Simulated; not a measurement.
**SnO2: a relaxation**

The task: find the equilibrium cell of SnO2.

Method: DFT LDA, scalar-relativistic, plane waves, PAW.

**1. Starting point**

It takes space group Fd-3m (No. 227, cubic). Conventional cell: a = 9.047 Å, b = 9.047 Å, c = 9.047 Å, α = 90.00°, β = 90.00°, γ = 90.00°. Sn (site symmetry -3m) is surrounded by 6 O at 2.13 Å. O (site symmetry 3m) is surrounded by 3 Sn at 2.13 Å.

Structure file:

```xyz
12
Lattice="0.0000 4.5235 4.5235 4.5235 0.0000 4.5235 4.5235 4.5235 0.0000" Properties=species:S:1:pos:R:3 pbc="T T T"
Sn    3.3926    3.3926    1.1309
Sn    1.1309    3.3926    3.3926
Sn    3.3926    1.1309    3.3926
Sn    1.1309    1.1309    1.1309
O     8.0586    8.0586    8.0586
O     5.5118    8.0586    5.5118
O     5.5118    5.5118    8.0586
O     8.0586    5.5118    5.5118
O     3.2501    5.7969    5.7969
O     5.7969    5.7969    3.2501
O     5.7969    3.2501    5.7969
O     3.2501    3.2501    3.2501
```

The structure comes from the Materials Project (structure only).

**2. Probe: one point at the start**

input.yaml

```yaml
crystal:
  lattice:
    - [0.0, 4.52347, 4.52347]
    - [4.52347, 0.0, 4.52347]
    - [4.52347, 4.52347, 0.0]
  atoms:
    - { symbol: Sn, position: [0.125, 0.125, 0.625] }
    - { symbol: Sn, position: [0.625, 0.125, 0.125] }
    - { symbol: Sn, position: [0.125, 0.625, 0.125] }
    - { symbol: Sn, position: [0.125, 0.125, 0.125] }
    - { symbol: O, position: [0.890756, 0.890756, 0.890756] }
    - { symbol: O, position: [0.890756, 0.327732, 0.890756] }
    - { symbol: O, position: [0.890756, 0.890756, 0.327732] }
    - { symbol: O, position: [0.327732, 0.890756, 0.890756] }
    - { symbol: O, position: [0.922268, 0.359244, 0.359244] }
    - { symbol: O, position: [0.359244, 0.359244, 0.922268] }
    - { symbol: O, position: [0.359244, 0.922268, 0.359244] }
    - { symbol: O, position: [0.359244, 0.359244, 0.359244] }
basis:
  ecutwfc: 420
kpoints:
  mp_grid: { grid: [4, 4, 4] }
hamiltonian:
  xc: lda
scf:
  occupations: { method: gaussian, width: 0.1 }
output:
  forces: true
  stress: true
  eigenvalues: true
```

Run with:

```bash
dft run input.yaml --threads 2 --pin off --max-ram 5120MiB --backend cpu --events-out ev --progress --plain --runs-dir out
```

The log of the run (excerpt; [...] marks lines left out):

```text
Warning: RAYON_NUM_THREADS=2 ignored (pool sized by the plan → 2); use --threads N
[...]
Pseudopotentials: kind: paw
Pseudopotential: Sn, paw, valence charge 14, recommended cutoff 420 eV (normal), Sn.paw
Pseudopotential: O, paw, valence charge 6, recommended cutoff 420 eV (normal), O.paw
Functional definition: SPW92
[...]
Crystal: 12 atoms, lattice volume = 185.117 Å³
Basis set: ecut = 420 eV, 3695 PW (Γ)
Bands: 64, of which v1, the nominal top of the filled ones, is band 52 counted from 1 (51 counted from 0)
Symmetry: 48 space group operations
Space group: Fd-3m (ITA 227), of the structure as read, at distance tolerance 5.7e-5 Å
k-points: 8 of 64
[...]
SCF iter   1: F=—  HF=-27957.418793 eV  |F-HF|=—  |Δ(HF+E_count)|=         —  Δρ=1.63e-2  dr2=4.27e-1  ethr=1.77e-3  ⟨swp⟩=6.0  Hψ=2010  notcnv=0  defer=10
[...]
SCF iter   7: F=-27957.298839 eV  HF=-27957.298839 eV  |F-HF|=1.39e-8  |Δ(HF+E_count)|=   2.09e-7  Δρ=4.15e-6  dr2=5.49e-8  ethr=9.62e-11  ⟨swp⟩=10.1  Hψ=2364  notcnv=0
[...]
SCF converged after 7 iterations
Free energy (F): -27957.298839 eV
[...]
E sigma→0 (E₀):  -27957.298839 eV
Fermi energy:    5.622650 eV
[...]
--- Forces (eV/Å), atoms counted from 1 ---
  atom   1  Sn    -0.00000000     0.00000000    -0.00000000
  atom   2  Sn    -0.00000000     0.00000000    -0.00000000
  atom   3  Sn    -0.00000000     0.00000000    -0.00000000
  atom   4  Sn    -0.00000000     0.00000000     0.00000000
  atom   5  O      0.38596142     0.38596142     0.38596142
  atom   6  O     -0.38596142     0.38596142    -0.38596142
  atom   7  O     -0.38596142    -0.38596142     0.38596142
  atom   8  O      0.38596142    -0.38596142    -0.38596142
[...]
--- Stress (GPa, compression-positive) ---
       -8.305662       0.000000       0.000000
        0.000000      -8.305662       0.000000
       -0.000000       0.000000      -8.305662
  P = ⅓ Tr σ = -8.3057 GPa (-83.057 kbar)
--- Band table (eV; the first three rows and the last of 8) ---
[...]
```

Run time: 2.9 s. Hardware: 2 threads of Intel Xeon Platinum 8488C (Sapphire Rapids), shared host; peak memory 0.54 GiB.

The probe gives pressure -8.3 GPa, largest force 0.67 eV/Å, gap on this mesh 1.68 eV. Stress or forces are large, so a loose relaxation on a coarse mesh comes first.

**3. Rough relaxation on the coarse mesh**

Edit input.yaml of step 2 so:

```diff
@@ -30 +30,6 @@
   eigenvalues: true
+relax:
+  adjacent_minimum: "off"
+  f_tol: 0.05
+  max_steps: 80
+  cell: { stress_tol: 0.5 }
```

Run with:

```bash
dft run input.yaml --threads 2 --pin off --max-ram 5120MiB --backend cpu --events-out ev --progress --plain --runs-dir out
```

The log of the run:

```text
Warning: RAYON_NUM_THREADS=2 ignored (pool sized by the plan → 2); use --threads N
Engine: dft, x86_64-unknown-linux-gnu
Pseudopotentials: kind: paw
Pseudopotential: Sn, paw, valence charge 14, recommended cutoff 420 eV (normal), Sn.paw
Pseudopotential: O, paw, valence charge 6, recommended cutoff 420 eV (normal), O.paw
Functional definition: SPW92
  exchange = slater_x
  correlation = pw_c
Crystal: 12 atoms, lattice volume = 185.117 Å³
Basis set: ecut = 420 eV, 3695 PW (Γ)
Bands: 64, of which v1, the nominal top of the filled ones, is band 52 counted from 1 (51 counted from 0)
Symmetry: 48 space group operations
Space group: Fd-3m (ITA 227), of the structure as read, at distance tolerance 5.7e-5 Å
k-points: 8 of 64
Non-local potential: Sn, projectors of the file, l = 0: 2, l = 1: 2, l = 2: 2, l = 3: 2
Non-local potential: O, projectors of the file, l = 0: 2, l = 1: 2, l = 2: 1
PAW form: soft (Blöchl's): semilocal exchange-correlation on the pseudo side does not see the compensation charge
PAW frozen core: Sn, regenerated for the run's functional, and the local potential with it (the file was generated under x = pbe(κ = 0.804, μ = 0.2195149727645171), c = pbe(β = 0.06672455060314922))
PAW frozen core: O, regenerated for the run's functional, and the local potential with it (the file was generated under x = pbe(κ = 0.804, μ = 0.2195149727645171), c = pbe(β = 0.06672455060314922))
PAW one-centre angular grid: Sn, 590 points (default); XC on 64 Gauss nodes
PAW one-centre angular grid: O, 110 points (default); XC on 64 Gauss nodes
Initial density: superposition of atomic densities (neutral atoms: chi_scale 0, normalization atom), corrected by the library's trained network
Initial wavefunctions: pseudopotential atomic-orbital guess
Functional: x = slater, c = lda
SCF iter   1: F=—  HF=-27957.418792 eV  |F-HF|=—  |Δ(HF+E_count)|=         —  Δρ=1.63e-2  dr2=4.27e-1  ethr=1.77e-3  ⟨swp⟩=6.0  Hψ=2010  notcnv=0  defer=10
preconditioner: auto → Resta (q_TF=auto, 2.478 Å⁻¹)  ε∞=3.3  [insulator: Δε(μ)=1.533 eV  Ē_g=18.298 eV  σ=0.100 eV  W_gap=1.00  n_scr=58 (ndim 8)  ℏωp=27.8 eV  f_vac=0.216  D(μ)=0.00/eV (n_scr^D=0)  ε∞_Penn≈3.3]
SCF iter   2: F=—  HF=-27957.305335 eV  |F-HF|=—  |Δ(HF+E_count)|=   1.13e-1  Δρ=4.79e-3  dr2=1.63e-2  ethr=4.11e-4  ⟨swp⟩=2.0  Hψ=801  notcnv=0  defer=43
SCF iter   3: F=—  HF=-27957.300058 eV  |F-HF|=—  |Δ(HF+E_count)|=   5.28e-3  Δρ=1.94e-3  dr2=4.04e-3  ethr=1.57e-5  ⟨swp⟩=2.0  Hψ=871  notcnv=0  defer=43
SCF iter   4: F=—  HF=-27957.299088 eV  |F-HF|=—  |Δ(HF+E_count)|=   9.71e-4  Δρ=9.25e-4  dr2=1.02e-3  ethr=3.88e-6  ⟨swp⟩=1.0  Hψ=468  notcnv=0  defer=43
SCF iter   5: F=—  HF=-27957.298744 eV  |F-HF|=—  |Δ(HF+E_count)|=   3.43e-4  Δρ=1.97e-4  dr2=7.90e-5  ethr=9.80e-7  ⟨swp⟩=3.0  Hψ=961  notcnv=0  defer=43
SCF iter   6: F=—  HF=-27957.298839 eV  |F-HF|=—  |Δ(HF+E_count)|=   9.45e-5  Δρ=3.62e-5  dr2=1.53e-6  ethr=7.59e-8  ⟨swp⟩=3.0  Hψ=884  notcnv=0  defer=43
SCF iter   7: F=-27957.298839 eV  HF=-27957.298839 eV  |F-HF|=1.39e-8  |Δ(HF+E_count)|=   2.10e-7  Δρ=4.15e-6  dr2=5.48e-8  ethr=9.62e-11  ⟨swp⟩=12.9  Hψ=2799  notcnv=0
SCF 1 converged in 7 iterations: F = -27957.298839 eV  dr2 = 5.48e-8
relax step   1: F+E_penalty+E_count = -27957.29883908 eV  Δ(F+E_penalty+E_count) = +0.000e0 eV  max|allowed force component| = 3.860e-1 eV/Å  Δτ_max = 0.0000 Å  P = -8.306 GPa  Ω = 185.117 Å³  (7 SCF iters, dr2 threshold 1.00e-7 eV, accepted)
Crystal: 12 atoms, lattice volume = 170.610 Å³
Basis set: ecut = 420 eV, 3383 PW (Γ)
Initial density: handed on by an earlier stage of this run
Initial wavefunctions: those handed on with the density
iter 1 solved again at ethr=1.08e-4 eV; its pass at ethr=3.10e-3 eV (dr2=1.12e-1 eV) is discarded
SCF iter   1: F=—  HF=-27957.665275 eV  |F-HF|=—  |Δ(HF+E_count)|=         —  Δρ=8.65e-3  dr2=1.07e-1  ethr=1.08e-4  ⟨swp⟩=2.6  Hψ=2540  notcnv=0
preconditioner: auto → Resta (q_TF=auto, 2.512 Å⁻¹)  ε∞=3.3  [insulator: Δε(μ)=2.193 eV  Ē_g=18.971 eV  σ=0.100 eV  W_gap=1.00  n_scr=58 (ndim 8)  ℏωp=29.0 eV  f_vac=0.170  D(μ)=0.00/eV (n_scr^D=0)  ε∞_Penn≈3.3]
SCF iter   2: F=—  HF=-27957.633823 eV  |F-HF|=—  |Δ(HF+E_count)|=   3.15e-2  Δρ=3.49e-3  dr2=1.74e-2  ethr=1.02e-4  ⟨swp⟩=2.1  Hψ=806  notcnv=0
SCF iter   3: F=—  HF=-27957.629236 eV  |F-HF|=—  |Δ(HF+E_count)|=   4.59e-3  Δρ=1.25e-3  dr2=3.33e-3  ethr=1.67e-5  ⟨swp⟩=3.0  Hψ=1066  notcnv=0
SCF iter   4: F=—  HF=-27957.628420 eV  |F-HF|=—  |Δ(HF+E_count)|=   8.16e-4  Δρ=3.65e-4  dr2=2.67e-4  ethr=3.20e-6  ⟨swp⟩=2.0  Hψ=697  notcnv=0
SCF iter   5: F=—  HF=-27957.628530 eV  |F-HF|=—  |Δ(HF+E_count)|=   1.10e-4  Δρ=9.31e-5  dr2=1.55e-5  ethr=2.56e-7  ⟨swp⟩=2.8  Hψ=834  notcnv=0
SCF iter   6: F=-27957.628541 eV  HF=-27957.628540 eV  |F-HF|=6.69e-7  |Δ(HF+E_count)|=   1.06e-5  Δρ=1.71e-5  dr2=6.81e-7  ethr=1.15e-9  ⟨swp⟩=9.6  Hψ=2762  notcnv=0
SCF 2 converged in 6 iterations: F = -27957.628541 eV  dr2 = 6.81e-7
relax step   2: F+E_penalty+E_count = -27957.62854095 eV  Δ(F+E_penalty+E_count) = -3.297e-1 eV  max|allowed force component| = 1.531e-1 eV/Å  Δτ_max = 0.0305 Å  P = +0.986 GPa  Ω = 170.610 Å³  energy of the carried Pulay correction = +8.568e-2 eV  (6 SCF iters, dr2 threshold 1.20e-6 eV, accepted)
Crystal: 12 atoms, lattice volume = 175.106 Å³
Basis set: ecut = 420 eV, 3479 PW (Γ)
iter 1 solved again at ethr=1.80e-5 eV; its pass at ethr=3.10e-3 eV (dr2=1.87e-2 eV) is discarded
SCF iter   1: F=—  HF=-27957.651730 eV  |F-HF|=—  |Δ(HF+E_count)|=         —  Δρ=5.32e-3  dr2=1.80e-2  ethr=1.80e-5  ⟨swp⟩=2.4  Hψ=2478  notcnv=0
preconditioner: auto → Resta (q_TF=auto, 2.501 Å⁻¹)  ε∞=3.3  [insulator: Δε(μ)=2.070 eV  Ē_g=18.827 eV  σ=0.100 eV  W_gap=1.00  n_scr=58 (ndim 8)  ℏωp=28.6 eV  f_vac=0.201  D(μ)=0.00/eV (n_scr^D=0)  ε∞_Penn≈3.3]
SCF iter   2: F=—  HF=-27957.647126 eV  |F-HF|=—  |Δ(HF+E_count)|=   4.60e-3  Δρ=2.26e-3  dr2=3.01e-3  ethr=1.73e-5  ⟨swp⟩=2.0  Hψ=684  notcnv=0
SCF iter   3: F=—  HF=-27957.646584 eV  |F-HF|=—  |Δ(HF+E_count)|=   5.42e-4  Δρ=9.91e-4  dr2=6.74e-4  ethr=2.90e-6  ⟨swp⟩=2.1  Hψ=881  notcnv=0
SCF iter   4: F=—  HF=-27957.646552 eV  |F-HF|=—  |Δ(HF+E_count)|=   3.25e-5  Δρ=9.88e-5  dr2=3.26e-5  ethr=6.48e-7  ⟨swp⟩=3.0  Hψ=989  notcnv=0
SCF iter   5: F=—  HF=-27957.646551 eV  |F-HF|=—  |Δ(HF+E_count)|=   6.71e-7  Δρ=3.25e-5  dr2=2.30e-6  ethr=3.13e-8  ⟨swp⟩=2.0  Hψ=682  notcnv=0
SCF iter   6: F=-27957.646552 eV  HF=-27957.646552 eV  |F-HF|=7.10e-8  |Δ(HF+E_count)|=   7.83e-7  Δρ=8.61e-6  dr2=1.58e-7  ethr=1.15e-9  ⟨swp⟩=11.5  Hψ=2602  notcnv=0
SCF 3 converged in 6 iterations: F = -27957.646552 eV  dr2 = 1.58e-7
relax step   3: F+E_penalty+E_count = -27957.64655201 eV  Δ(F+E_penalty+E_count) = -1.801e-2 eV  max|allowed force component| = 2.917e-2 eV/Å  Δτ_max = 0.0371 Å  P = +0.022 GPa  Ω = 175.106 Å³  energy of the carried Pulay correction = +5.838e-2 eV  (6 SCF iters, dr2 threshold 1.20e-6 eV, accepted)
Initial wavefunctions: pseudopotential atomic-orbital guess (no wavefunctions were taken with the density)
iter 1 solved again at ethr=2.09e-7 eV; its pass at ethr=3.10e-3 eV (dr2=2.17e-4 eV) is discarded
SCF iter   1: F=—  HF=-27957.598532 eV  |F-HF|=—  |Δ(HF+E_count)|=         —  Δρ=5.09e-4  dr2=6.37e-5  ethr=2.09e-7  ⟨swp⟩=3.9  Hψ=3674  notcnv=0
preconditioner: auto → Resta (q_TF=auto, 2.501 Å⁻¹)  ε∞=3.3  [insulator: Δε(μ)=2.022 eV  Ē_g=18.846 eV  σ=0.100 eV  W_gap=1.00  n_scr=58 (ndim 8)  ℏωp=28.6 eV  f_vac=0.197  D(μ)=0.00/eV (n_scr^D=0)  ε∞_Penn≈3.3]
SCF iter   2: F=—  HF=-27957.598535 eV  |F-HF|=—  |Δ(HF+E_count)|=   3.00e-6  Δρ=2.41e-4  dr2=1.81e-5  ethr=6.13e-8  ⟨swp⟩=2.0  Hψ=736  notcnv=0
SCF iter   3: F=—  HF=-27957.598525 eV  |F-HF|=—  |Δ(HF+E_count)|=   1.03e-5  Δρ=8.90e-5  dr2=1.71e-6  ethr=1.74e-8  ⟨swp⟩=2.0  Hψ=552  notcnv=0
SCF iter   4: F=—  HF=-27957.598626 eV  |F-HF|=—  |Δ(HF+E_count)|=   1.01e-4  Δρ=3.62e-6  dr2=1.97e-8  ethr=1.65e-9  ⟨swp⟩=2.0  Hψ=711  notcnv=0
SCF iter   5: F=-27957.598626 eV  HF=-27957.598626 eV  |F-HF|=1.60e-10  |Δ(HF+E_count)|=   1.79e-9  Δρ=8.47e-7  dr2=9.37e-10  ethr=1.15e-11  ⟨swp⟩=9.9  Hψ=2329  notcnv=0
SCF 4 converged in 5 iterations: F = -27957.598626 eV  dr2 = 9.37e-10
relax step   4: F+E_penalty+E_count = -27957.59862597 eV  Δ(F+E_penalty+E_count) = +4.793e-2 eV  max|allowed force component| = 2.957e-2 eV/Å  Δτ_max = 0.0000 Å  P = -0.356 GPa  Ω = 175.106 Å³  stress off target by 3.56e-1 GPa  SCF on the basis re-selected at this cell (its energy is not comparable with the rows above)  (5 SCF iters)
basis re-selected at this cell: Δ(F+E_penalty+E_count) = +4.793e-2 eV, ΔP = -0.378 GPa vs the last step (what re-selecting the basis moved, of the pressure what is left beyond the Pulay correction that the steps carried, after the strain that the cell walked since its last selection, with what the two solves' SCF thresholds leave and, on support functions, any second-order correction that the steps lacked; it is no measure of the basis error at this ecutwfc). This SCF's stress stands 3.56e-1 GPa from its target on what of the cell is left free (relax.cell.stress_tol is 5.00e-1 GPa) and its largest allowed force component is 2.96e-2 eV/Å (relax.f_tol is 5.00e-2 eV/Å): within both
SCF converged after 5 iterations
Free energy (F): -27957.598626 eV
Harris-Foulkes:  -27957.598626 eV  (|F-HF|=1.60e-10)
Internal energy: -27957.598626 eV  (E = F + TS)
E sigma→0 (E₀):  -27957.598626 eV
Fermi energy:    6.471244 eV
--- Per-component energies (eV) ---
  E_band       = -595.794393
  E_kinetic    = 2155.898189
  E_local      = -8907.726520  (includes V_loc(G=0)·N_el)
  E_nonlocal   = 299.236831
  E_hartree    = 4381.979671
  E_xc         = -2084.822205
  E_vxc        = -1129.347743  (∫ρ·V_xc dr)
  E_paw        = -17196.999598  (= ΣΔE_a)
  E_vpaw       = -1777.833819  (= ΣTr[D̂ρ^β])
  E_aug_tail   = 0.019722  (compensation charges beyond the density's cutoff)
  E_ewald      = -6607.659680
  E_core_change = 2.474965  (= ΣΔE_core)
  E_smearing   = -0.000000  (= −TS)
  E_closure    = 0.000000  (closes the sum)
  Σ components = -27957.598626   (vs F -27957.598626, Δ=0.00e0)
--- Forces (eV/Å), atoms counted from 1 ---
  atom   1  Sn     0.00000000     0.00000000     0.00000000
  atom   2  Sn    -0.00000000     0.00000000     0.00000000
  atom   3  Sn    -0.00000000     0.00000000    -0.00000000
  atom   4  Sn    -0.00000000     0.00000000    -0.00000000
  atom   5  O     -0.02956539    -0.02956539    -0.02956539
  atom   6  O      0.02956539    -0.02956539     0.02956539
  atom   7  O      0.02956539     0.02956539    -0.02956539
  atom   8  O     -0.02956539     0.02956539     0.02956539
  atom   9  O      0.02956539    -0.02956539    -0.02956539
  atom  10  O     -0.02956539    -0.02956539     0.02956539
  atom  11  O     -0.02956539     0.02956539    -0.02956539
  atom  12  O      0.02956539     0.02956539     0.02956539
  max |Σ_I F_I| component: 3.82e-17 eV/Å
--- Stress (GPa, compression-positive) ---
       -0.355989      -0.000000      -0.000000
       -0.000000      -0.355989      -0.000000
       -0.000000      -0.000000      -0.355989
  P = ⅓ Tr σ = -0.3560 GPa (-3.560 kbar)
--- Band table (eV; the first three rows and the last of 8) ---
  k-point 0: bands = ["-15.1589", "-15.1589", "-15.1589", "-14.6071", "-14.2907", "-14.2907", "-14.1036", "-14.1036", "-14.1036", "-14.0947", "-14.0947", "-14.0947", "-14.0260", "-14.0260", "-13.8966", "-13.8966", "-13.8966", "-13.8514", "-13.8514", "-13.8514", "-12.5513", "-11.6124", "-10.9132", "-10.9132", "-10.9132", "-9.1648", "-9.1648", "-9.1648", "-1.1100", "-1.1100", "-1.1100", "0.4399", "0.4399", "1.2517", "1.4856", "2.8088", "2.8088", "2.8088", "3.0947", "3.0947", "3.0947", "4.6161", "4.6161", "4.9689", "4.9689", "4.9689", "5.0286", "5.0286", "5.0286", "5.4571", "5.4571", "5.4571", "7.4795", "11.0505", "11.0505", "11.0505", "11.4531", "11.4531", "11.4531", "14.6724", "16.0924", "16.0924", "16.2396", "16.7542"]
  k-point 1: bands = ["-15.1472", "-15.0516", "-15.0516", "-14.5336", "-14.3482", "-14.3482", "-14.1763", "-14.1763", "-14.1035", "-14.0950", "-14.0860", "-14.0860", "-14.0382", "-14.0382", "-13.9729", "-13.9184", "-13.9184", "-13.8898", "-13.8898", "-13.8514", "-12.4699", "-11.7360", "-10.9854", "-10.6289", "-10.6289", "-9.3975", "-9.3975", "-9.0898", "-1.0481", "-1.0481", "-0.7727", "0.7330", "0.7330", "1.2168", "1.6017", "2.3531", "2.7463", "2.7463", "2.9852", "2.9852", "3.1700", "4.2483", "4.2483", "4.6229", "4.8633", "4.8708", "4.8708", "5.0773", "5.0773", "5.3134", "5.3770", "5.3770", "8.3154", "11.1064", "11.2498", "11.2498", "11.4846", "12.1542", "12.1542", "14.7564", "15.6426", "15.6426", "15.9248", "16.1849"]
  k-point 2: bands = ["-15.1368", "-14.8562", "-14.8562", "-14.5705", "-14.5705", "-14.4242", "-14.1970", "-14.1970", "-14.1051", "-14.0953", "-14.0821", "-14.0502", "-14.0502", "-14.0278", "-14.0278", "-13.9923", "-13.9923", "-13.8931", "-13.8931", "-13.8514", "-12.3396", "-11.9204", "-11.0361", "-10.1286", "-10.1286", "-9.8537", "-9.8537", "-9.0247", "-0.9815", "-0.9815", "-0.2651", "0.9707", "1.0994", "1.0994", "1.8141", "1.8729", "2.7035", "2.7035", "2.8222", "2.8222", "3.2545", "3.7885", "3.7885", "4.3325", "4.7477", "4.8599", "4.8599", "5.1559", "5.1804", "5.1804", "5.2326", "5.2326", "9.2148", "10.8409", "11.4496", "11.4496", "11.6518", "13.2280", "13.2280", "14.5983", "14.5983", "14.8401", "15.5216", "15.9172"]
  k-point 7: bands = ["-14.9260", "-14.9260", "-14.7230", "-14.7230", "-14.4775", "-14.4775", "-14.2466", "-14.2466", "-14.1258", "-14.1258", "-14.0941", "-14.0941", "-14.0399", "-14.0399", "-14.0064", "-14.0064", "-13.9395", "-13.9395", "-13.9116", "-13.9116", "-12.1246", "-12.1246", "-10.6089", "-10.6089", "-9.9450", "-9.9450", "-9.4408", "-9.4408", "-0.8978", "-0.8978", "0.3329", "0.3329", "1.7299", "1.7299", "1.9378", "1.9378", "2.0461", "2.0461", "2.5922", "2.5922", "3.7342", "3.7342", "4.1150", "4.1150", "4.5966", "4.5966", "4.6957", "4.6957", "5.0922", "5.0922", "5.2954", "5.2954", "10.2592", "10.2592", "11.5763", "11.5763", "12.8067", "12.8067", "14.0390", "14.0390", "14.7822", "14.7822", "15.8301", "15.8301"]
--- Relaxed structure (3 steps of the walk, 3 accepted, 1 SCFs on fresh bases) ---
  F+E_penalty+E_count = -27957.59862597 eV   max|allowed force component| = 2.957e-2 eV/Å   (the final SCF, on the basis selected at the relaxed cell)
  cell:  # Å, volume = 175.1064 Å³
    - [2.6495934571057068e-33, 4.440419436638165, 4.440419436638165]
    - [4.440419436638165, -3.5667604230269127e-34, 4.440419436638165]
    - [4.440419436638165, 4.440419436638165, 8.662132455922504e-34]
  atoms:
    - { symbol: Sn, position: [0.125, 0.125, 0.625] }
    - { symbol: Sn, position: [0.625, 0.125, 0.125] }
    - { symbol: Sn, position: [0.125, 0.625, 0.125] }
    - { symbol: Sn, position: [0.125, 0.125, 0.125] }
    - { symbol: O, position: [0.8911769389039785, 0.8911769389039785, 0.8911769389039785] }
    - { symbol: O, position: [0.8911769389039785, 0.3264691832880642, 0.8911769389039786] }
    - { symbol: O, position: [0.8911769389039785, 0.8911769389039785, 0.3264691832880642] }
    - { symbol: O, position: [0.3264691832880642, 0.8911769389039785, 0.8911769389039786] }
    - { symbol: O, position: [0.9235308167119362, 0.35882306109602136, 0.35882306109602125] }
    - { symbol: O, position: [0.35882306109602136, 0.35882306109602136, 0.9235308167119362] }
    - { symbol: O, position: [0.35882306109602136, 0.9235308167119362, 0.35882306109602125] }
    - { symbol: O, position: [0.35882306109602136, 0.35882306109602136, 0.35882306109602136] }
```

It took 14 s on 2 threads of Intel Xeon Platinum 8488C (Sapphire Rapids), shared host; peak memory 0.55 GiB.

The steps of the relaxation:

| step | energy from step 1 (eV/cell) | largest force component (eV/Å) | pressure (GPa) | volume (Å³) |
| --- | --- | --- | --- | --- |
| 1 | 0.0000 | 0.3860 | -8.31 | 185.12 |
| 2 | -0.3297 | 0.1531 | 0.99 | 170.61 |
| 3 | -0.3477 | 0.0292 | 0.02 | 175.11 |
| 4 | -0.2998 | 0.0296 | -0.36 | 175.11 |

Step 1 is the start. Step 4 repeats the geometry before it on a plane-wave basis chosen anew for that cell, so its energy need not be comparable with the rows above.

|  | before | after | change |
| --- | --- | --- | --- |
| a (Å) | 6.397 | 6.280 | -1.8 % |
| b (Å) | 6.397 | 6.280 | -1.8 % |
| c (Å) | 6.397 | 6.280 | -1.8 % |
| volume (Å³/atom) | 15.43 | 14.59 | -5.4 % |
| shortest distance (Å) | 2.129 | 2.086 | -2.0 % |
| space group (0.01 Å) | Fd-3m | Fd-3m | same |

The run keeps the 48 symmetry operations of the start, so it could not have lowered the symmetry.

[end of part 1 of 2]
